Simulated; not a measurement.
# BaTiO3: a point defect seen from the nuclei (F on an O site)

How do the nuclei near a point defect see it? The defect is F on an O site in BaTiO3 (cell charge 0), first unrelaxed. The cell is a supercell built from a deposited structure from the Crystallography Open Database (COD). Planned: a single point, then a relaxation, then a check of xc_grid.

Program: an electronic-structure code. Level of theory: DFT, PBE, plane-wave PAW, default files, scalar-relativistic, as far as a step names no other. These are calculated values, not measurements.

## (1) The starting structure

Symmetry: P4/mmm, No. 123, tetragonal system. Conventional cell: a = 8.012 Å, b = 8.012 Å, c = 8.012 Å, α = 90.00°, β = 90.00°, γ = 90.00°. Around Ba (site symmetry m2m) lie 1 F at 2.83 Å and 11 O at 2.83 Å. Ba (site symmetry m2m) is surrounded by 12 O at 2.83 Å. Around Ti (site symmetry 4mm) lie 1 F at 2.00 Å and 5 O at 2.00 Å. Around Ti (site symmetry 2mm) lie 6 O at 2.00 Å. Ti (site symmetry 4mm) is surrounded by 6 O at 2.00 Å. F (site symmetry 4/mmm) is surrounded by 2 Ti at 2.00 Å and 4 Ba at 2.83 Å. Around O (site symmetry mmm) lie 2 Ti at 2.00 Å and 4 Ba at 2.83 Å. O (site symmetry 4/mmm) has 2 Ti at 2.00 Å and 4 Ba at 2.83 Å in its first shell of neighbours. Only part of the 13 independent sites is listed.

Structure file:

```
CELL_PARAMETERS angstrom
8.01200 0.00000 0.00000
0.00000 8.01200 0.00000
0.00000 0.00000 8.01200
ATOMIC_POSITIONS crystal
Ba 0.25000 0.25000 0.25000
Ba 0.25000 0.25000 0.75000
Ba 0.25000 0.75000 0.25000
Ba 0.25000 0.75000 0.75000
Ba 0.75000 0.25000 0.25000
Ba 0.75000 0.25000 0.75000
Ba 0.75000 0.75000 0.25000
Ba 0.75000 0.75000 0.75000
Ti 0.00000 0.00000 0.00000
Ti 0.00000 0.00000 0.50000
Ti 0.00000 0.50000 0.00000
Ti 0.00000 0.50000 0.50000
Ti 0.50000 0.00000 0.00000
Ti 0.50000 0.00000 0.50000
Ti 0.50000 0.50000 0.00000
Ti 0.50000 0.50000 0.50000
F 0.25000 0.00000 0.00000
O 0.25000 0.00000 0.50000
O 0.25000 0.50000 0.00000
O 0.25000 0.50000 0.50000
O 0.75000 0.00000 0.00000
O 0.75000 0.00000 0.50000
O 0.75000 0.50000 0.00000
O 0.75000 0.50000 0.50000
O 0.00000 0.25000 0.00000
O 0.00000 0.25000 0.50000
O 0.00000 0.75000 0.00000
O 0.00000 0.75000 0.50000
O 0.50000 0.25000 0.00000
O 0.50000 0.25000 0.50000
O 0.50000 0.75000 0.00000
O 0.50000 0.75000 0.50000
O 0.00000 0.00000 0.25000
O 0.00000 0.00000 0.75000
O 0.00000 0.50000 0.25000
O 0.00000 0.50000 0.75000
O 0.50000 0.00000 0.25000
O 0.50000 0.00000 0.75000
O 0.50000 0.50000 0.25000
O 0.50000 0.50000 0.75000
```

Atom 17 of the input is the impurity.

## (2) Single point at the given positions

File input.yaml:

```yaml
crystal:
  lattice:
    - [8.012, 0.0, 0.0]
    - [0.0, 8.012, 0.0]
    - [0.0, 0.0, 8.012]
  atoms:
    - { symbol: Ba, position: [0.25, 0.25, 0.25] }
    - { symbol: Ba, position: [0.25, 0.25, 0.75] }
    - { symbol: Ba, position: [0.25, 0.75, 0.25] }
    - { symbol: Ba, position: [0.25, 0.75, 0.75] }
    - { symbol: Ba, position: [0.75, 0.25, 0.25] }
    - { symbol: Ba, position: [0.75, 0.25, 0.75] }
    - { symbol: Ba, position: [0.75, 0.75, 0.25] }
    - { symbol: Ba, position: [0.75, 0.75, 0.75] }
    - { symbol: Ti, position: [0.0, 0.0, 0.0] }
    - { symbol: Ti, position: [0.0, 0.0, 0.5] }
    - { symbol: Ti, position: [0.0, 0.5, 0.0] }
    - { symbol: Ti, position: [0.0, 0.5, 0.5] }
    - { symbol: Ti, position: [0.5, 0.0, 0.0] }
    - { symbol: Ti, position: [0.5, 0.0, 0.5] }
    - { symbol: Ti, position: [0.5, 0.5, 0.0] }
    - { symbol: Ti, position: [0.5, 0.5, 0.5] }
    - { symbol: F, position: [0.25, 0.0, 0.0], spin: 1.0 }
    - { symbol: O, position: [0.25, 0.0, 0.5] }
    - { symbol: O, position: [0.25, 0.5, 0.0] }
    - { symbol: O, position: [0.25, 0.5, 0.5] }
    - { symbol: O, position: [0.75, 0.0, 0.0] }
    - { symbol: O, position: [0.75, 0.0, 0.5] }
    - { symbol: O, position: [0.75, 0.5, 0.0] }
    - { symbol: O, position: [0.75, 0.5, 0.5] }
    - { symbol: O, position: [0.0, 0.25, 0.0] }
    - { symbol: O, position: [0.0, 0.25, 0.5] }
    - { symbol: O, position: [0.0, 0.75, 0.0] }
    - { symbol: O, position: [0.0, 0.75, 0.5] }
    - { symbol: O, position: [0.5, 0.25, 0.0] }
    - { symbol: O, position: [0.5, 0.25, 0.5] }
    - { symbol: O, position: [0.5, 0.75, 0.0] }
    - { symbol: O, position: [0.5, 0.75, 0.5] }
    - { symbol: O, position: [0.0, 0.0, 0.25] }
    - { symbol: O, position: [0.0, 0.0, 0.75] }
    - { symbol: O, position: [0.0, 0.5, 0.25] }
    - { symbol: O, position: [0.0, 0.5, 0.75] }
    - { symbol: O, position: [0.5, 0.0, 0.25] }
    - { symbol: O, position: [0.5, 0.0, 0.75] }
    - { symbol: O, position: [0.5, 0.5, 0.25] }
    - { symbol: O, position: [0.5, 0.5, 0.75] }
magnetization:
  spin_polarized: true
kpoints:
  mp_grid: { grid: [3, 3, 3] }
scf:
  occupations: { method: fermi_dirac, width: 0.01 }
hamiltonian:
  xc: pbe
  pseudopotentials: { kind: paw }
output:
  forces: true
  stress: true
  populations: true
  efg:
    quadrupole_moments_barn: { Ba: 0.236, Ti: 0.247, O: -0.02558 }
    contact_densities: true
```

Run with:

```
> dft run input.yaml --threads 4 --pin off --max-ram 8192MiB --backend cpu --events-out ev --progress --plain --runs-dir out
```

Log:

```text
Warning: RAYON_NUM_THREADS=4 ignored (pool sized by the plan → 4); use --threads N
Ba: output.efg is read without spin–orbit coupling, which moves field gradients at and beside such atoms by some per cent and up to a factor of two; PAW files take it under magnetization.noncollinear and magnetization.spin_orbit
Engine: dft, aarch64-unknown-linux-gnu
Pseudopotentials: kind: paw
Pseudopotential: Ba, paw, valence charge 10, recommended cutoff 420 eV (normal), Ba.paw
Pseudopotential: Ti, paw, valence charge 12, recommended cutoff 420 eV (normal), Ti.paw
Pseudopotential: F, paw, valence charge 7, recommended cutoff 420 eV (normal), F.paw
Pseudopotential: O, paw, valence charge 6, recommended cutoff 420 eV (normal), O.paw
Functional definition: PBE
  parameter kappa = 0.804
  parameter beta = 0.06672455060314922
  exchange = pbe_x(kappa = kappa, mu = beta*pi^2/3)
  correlation = pbe_c(beta = beta)
Crystal: 40 atoms, lattice volume = 514.307 Å³
Basis set: ecut = 420 eV, 10059 PW (Γ), exchange–correlation on 108×108×108 points (8 copies of the dense FFT grid, shifted against one another)
Bands: 201, of which v1, the nominal top of the filled ones, is band 161 counted from 1 (160 counted from 0)
Symmetry: 16 space group operations
Space group: P4/mmm (ITA 123), of the structure as read, at distance tolerance 8.0e-5 Å
Magnetic group: BNS 123.339 (UNI 999), of the structure as read, at distance tolerance 8.0e-5 Å
k-points: 6 of 27
Non-local potential: Ba, projectors of the file, l = 0: 3, l = 1: 2, l = 2: 2, l = 3: 2
Non-local potential: Ti, projectors of the file, l = 0: 3, l = 1: 2, l = 2: 3, l = 3: 1
Non-local potential: F, projectors of the file, l = 0: 2, l = 1: 2, l = 2: 1
Non-local potential: O, projectors of the file, l = 0: 2, l = 1: 2, l = 2: 1
PAW form: soft (Blöchl's): semilocal exchange-correlation on the pseudo side does not see the compensation charge
PAW one-centre angular grid: Ba, 194 points (default); XC on 64 Gauss nodes
PAW one-centre angular grid: Ti, 590 points (default); XC on 64 Gauss nodes
PAW one-centre angular grid: F, 110 points (default); XC on 64 Gauss nodes
PAW one-centre angular grid: O, 110 points (default); XC on 64 Gauss nodes
Initial density: superposition of atomic densities (chi_scale 0.1, normalization cell, long waves kept (reshape's long-wave potential 0.14 eV rms))
Starting moments: Σ|m| = 1 μB on 1 of 40 sites
Initial wavefunctions: pseudopotential atomic-orbital guess
Functional: x = pbe(κ = 0.804, μ = 0.2195149727645171), c = pbe(β = 0.06672455060314922)
SCF iter   1: F=—  HF=-81526.742535 eV  |F-HF|=—  |Δ(HF+E_count)|=         —  Δρ=5.70e-2 (↑5.70e-2 ↓3.64e-2)  dr2=5.80e1  dr2_m=6.96e-1  M=0.001 μB ∫|m|=0.441 μB  β_m=0.30  ethr=3.10e-3  ⟨swp⟩=5.0  Hψ=9543  notcnv=0  defer=127
Mixer restart at iter 1: flushing history
preconditioner: auto → Resta (q_TF=auto, 2.522 Å⁻¹)  ε∞=5.9  [insulator: Δε(μ)=0.120 eV  Ē_g=11.494 eV  σ=0.010 eV  W_gap=0.72  n_scr=146 (ndim 8)  ℏωp=25.4 eV  f_vac=0.000  D(μ)=8.79/eV (n_scr^D=56)  ε∞_Penn≈5.9]
spin=Collinear: Resta preconditioning applied to the charge; magnetization (m = ρ↑ − ρ↓) channel mixes plain (no charge-response kernel on spin).
SCF iter   2: F=—  HF=-81519.250517 eV  |F-HF|=—  |Δ(HF+E_count)|=    7.49e0  Δρ=2.53e-2 (↑2.53e-2 ↓1.73e-2)  dr2=1.40e1  dr2_m=5.73e-1  M=-0.004 μB ∫|m|=0.177 μB  β_m=0.40  ethr=3.10e-3  ⟨swp⟩=4.0  Hψ=5546  notcnv=0  defer=368
[... 25 lines left out ...]
SCF iter  28: F=-81517.328233 eV  HF=-81517.328233 eV  |F-HF|=1.92e-8  |Δ(HF+E_count)|=   1.68e-7  Δρ=2.99e-6 (↑2.99e-6 ↓2.43e-6)  dr2=6.04e-9  dr2_m=3.40e-8  M=-0.144 μB ∫|m|=0.209 μB  β_m=0.82  ethr=1.34e-11  ⟨swp⟩=2.0  Hψ=4327  notcnv=0  defer=406
SCF iter  29: F=-81517.328233 eV  HF=-81517.328233 eV  |F-HF|=1.88e-9  |Δ(HF+E_count)|=   4.89e-8  Δρ=8.72e-7 (↑8.72e-7 ↓5.64e-7)  dr2=3.52e-9  dr2_m=1.82e-9  M=-0.144 μB ∫|m|=0.209 μB  β_m=0.67  ethr=1.88e-12  ⟨swp⟩=2.9  Hψ=4539  notcnv=0  defer=406
[... 73 lines left out ...]
  atom  22  O  V_zz =    +2.303478   η = 0.2900   by run symmetry: allowed   C_q = -1.4248 MHz
            electrostatic potential = -628.168248 V   contact ρ = 2157.411447 e/Å³   contact ρ_s (e/Å³): all electrons +0.003782, valence +0.006201
  atom  23  O  V_zz =    +2.303478   η = 0.2900   by run symmetry: allowed   C_q = -1.4248 MHz
            electrostatic potential = -628.168248 V   contact ρ = 2157.411447 e/Å³   contact ρ_s (e/Å³): all electrons +0.003782, valence +0.006201
  atom  24  O  V_zz =    +2.387209   η = 0.0000   by run symmetry: allowed   C_q = -1.4765 MHz
            electrostatic potential = -628.242350 V   contact ρ = 2157.394822 e/Å³   contact ρ_s (e/Å³): all electrons +0.007178, valence +0.011702
  atom  25  O  V_zz =    +2.250874   η = 0.6109   by run symmetry: allowed   C_q = -1.3922 MHz
            electrostatic potential = -627.969529 V   contact ρ = 2157.413413 e/Å³   contact ρ_s (e/Å³): all electrons +0.000995, valence +0.001785
  atom  26  O  V_zz =    +2.290602   η = 0.0632   by run symmetry: allowed   C_q = -1.4168 MHz
            electrostatic potential = -628.197002 V   contact ρ = 2157.393025 e/Å³   contact ρ_s (e/Å³): all electrons +0.004439, valence +0.007388
  atom  27  O  V_zz =    +2.250874   η = 0.6109   by run symmetry: allowed   C_q = -1.3922 MHz
            electrostatic potential = -627.969529 V   contact ρ = 2157.413413 e/Å³   contact ρ_s (e/Å³): all electrons +0.000995, valence +0.001785
  atom  28  O  V_zz =    +2.290602   η = 0.0632   by run symmetry: allowed   C_q = -1.4168 MHz
            electrostatic potential = -628.197002 V   contact ρ = 2157.393025 e/Å³   contact ρ_s (e/Å³): all electrons +0.004439, valence +0.007388
  atom  29  O  V_zz =    +2.250874   η = 0.6109   by run symmetry: allowed   C_q = -1.3922 MHz
            electrostatic potential = -627.969529 V   contact ρ = 2157.413413 e/Å³   contact ρ_s (e/Å³): all electrons +0.000995, valence +0.001785
  atom  30  O  V_zz =    +2.290602   η = 0.0632   by run symmetry: allowed   C_q = -1.4168 MHz
            electrostatic potential = -628.197002 V   contact ρ = 2157.393025 e/Å³   contact ρ_s (e/Å³): all electrons +0.004439, valence +0.007388
  atom  31  O  V_zz =    +2.250874   η = 0.6109   by run symmetry: allowed   C_q = -1.3922 MHz
            electrostatic potential = -627.969529 V   contact ρ = 2157.413413 e/Å³   contact ρ_s (e/Å³): all electrons +0.000995, valence +0.001785
  atom  32  O  V_zz =    +2.290602   η = 0.0632   by run symmetry: allowed   C_q = -1.4168 MHz
            electrostatic potential = -628.197002 V   contact ρ = 2157.393025 e/Å³   contact ρ_s (e/Å³): all electrons +0.004439, valence +0.007388
  atom  33  O  V_zz =    +2.250874   η = 0.6109   by run symmetry: allowed   C_q = -1.3922 MHz
            electrostatic potential = -627.969529 V   contact ρ = 2157.413413 e/Å³   contact ρ_s (e/Å³): all electrons +0.000995, valence +0.001785
  atom  34  O  V_zz =    +2.250874   η = 0.6109   by run symmetry: allowed   C_q = -1.3922 MHz
            electrostatic potential = -627.969529 V   contact ρ = 2157.413413 e/Å³   contact ρ_s (e/Å³): all electrons +0.000995, valence +0.001785
  atom  35  O  V_zz =    +2.290602   η = 0.0632   by run symmetry: allowed   C_q = -1.4168 MHz
            electrostatic potential = -628.197002 V   contact ρ = 2157.393025 e/Å³   contact ρ_s (e/Å³): all electrons +0.004439, valence +0.007388
  atom  36  O  V_zz =    +2.290602   η = 0.0632   by run symmetry: allowed   C_q = -1.4168 MHz
            electrostatic potential = -628.197002 V   contact ρ = 2157.393025 e/Å³   contact ρ_s (e/Å³): all electrons +0.004439, valence +0.007388
  atom  37  O  V_zz =    +2.250874   η = 0.6109   by run symmetry: allowed   C_q = -1.3922 MHz
            electrostatic potential = -627.969529 V   contact ρ = 2157.413413 e/Å³   contact ρ_s (e/Å³): all electrons +0.000995, valence +0.001785
  atom  38  O  V_zz =    +2.250874   η = 0.6109   by run symmetry: allowed   C_q = -1.3922 MHz
            electrostatic potential = -627.969529 V   contact ρ = 2157.413413 e/Å³   contact ρ_s (e/Å³): all electrons +0.000995, valence +0.001785
  atom  39  O  V_zz =    +2.290602   η = 0.0632   by run symmetry: allowed   C_q = -1.4168 MHz
            electrostatic potential = -628.197002 V   contact ρ = 2157.393025 e/Å³   contact ρ_s (e/Å³): all electrons +0.004439, valence +0.007388
  atom  40  O  V_zz =    +2.290602   η = 0.0632   by run symmetry: allowed   C_q = -1.4168 MHz
            electrostatic potential = -628.197002 V   contact ρ = 2157.393025 e/Å³   contact ρ_s (e/Å³): all electrons +0.004439, valence +0.007388
--- Band table (eV; the first three rows and the last of 12) ---
[... 4 lines left out ...]
--- Löwdin populations: 40 sites ---
  site symbol       q [e]    m [muB]
[... 40 lines left out ...]
  spilling = 0.008912 (of n_electrons = 321.000000)
```

Run time: 1.9 min. Hardware: 4 threads of Arm Neoverse V2, shared host; peak memory 2.9 GiB.

The run ends with no gap over 0.1 eV on the mesh, largest force 3.527 eV/Å, pressure 2.3 GPa, net moment -0.14 μB.

Site by site (atoms counted from 1): 11 of 13, those nearest the defect, the farthest of each element and the two largest gradients.

| site | atoms | distance from the defect (Å) | V_zz (10²¹ V/m²) | η | C_Q (MHz) |
| --- | --- | --- | --- | --- | --- |
| F | 17 | 0.00 | 5.83 | 0.00 | – |
| Ti9 | 9, 13 | 2.00 | 4.85 | 0.00 | 29.0 (⁴⁹Ti) |
| Ba1 | 1, 2, 3, 4 | 2.83 | 5.92 | 0.07 | 33.8 (¹³⁷Ba) |
| O25 | 25, 27, 29, 31, … | 2.83 | 2.25 | 0.61 | -1.39 (¹⁷O) |
| O18 | 18, 19 | 4.01 | 2.12 | 0.42 | -1.31 (¹⁷O) |
| O21 | 21 | 4.01 | 3.95 | 0.00 | -2.44 (¹⁷O) |
| Ti10 | 10, 11, 14, 15 | 4.48 | -0.31 | 0.47 | -1.86 (⁴⁹Ti) |
| Ba5 | 5, 6, 7, 8 | 4.91 | -0.15 | 0.72 | -0.851 (¹³⁷Ba) |
| O26 | 26, 28, 30, 32, … | 4.91 | 2.29 | 0.06 | -1.42 (¹⁷O) |
| Ti12 | 12, 16 | 6.01 | 0.21 | 0.00 | 1.27 (⁴⁹Ti) |
| O24 | 24 | 6.94 | 2.39 | 0.00 | -1.48 (¹⁷O) |

V_zz is the principal component of the electric field gradient with the largest magnitude, η = (V_xx − V_yy)/V_zz and C_Q = eQV_zz/h. Q values from Pyykkö, Mol. Phys. 116, 1328 (2018). A dash under C_Q marks elements without a common quadrupolar isotope.

Direction of the V_zz axis (Cartesian unit vector):

| site | atom | x | y | z |
| --- | --- | --- | --- | --- |
| Ba1 | 1 | 0.00 | 0.71 | 0.71 |
| Ba5 | 5 | 0.00 | -0.71 | 0.71 |
| Ti9 | 9 | 1.00 | 0.00 | 0.00 |
| Ti10 | 10 | 0.00 | 1.00 | 0.00 |
| Ti12 | 12 | 1.00 | 0.00 | 0.00 |
| F | 17 | 1.00 | 0.00 | 0.00 |
| O18 | 18 | 1.00 | 0.00 | 0.00 |
| O20 | 20 | 1.00 | 0.00 | 0.00 |
| O21 | 21 | 1.00 | 0.00 | 0.00 |
| O22 | 22 | 1.00 | 0.00 | 0.00 |

[end of part 1 of 3]
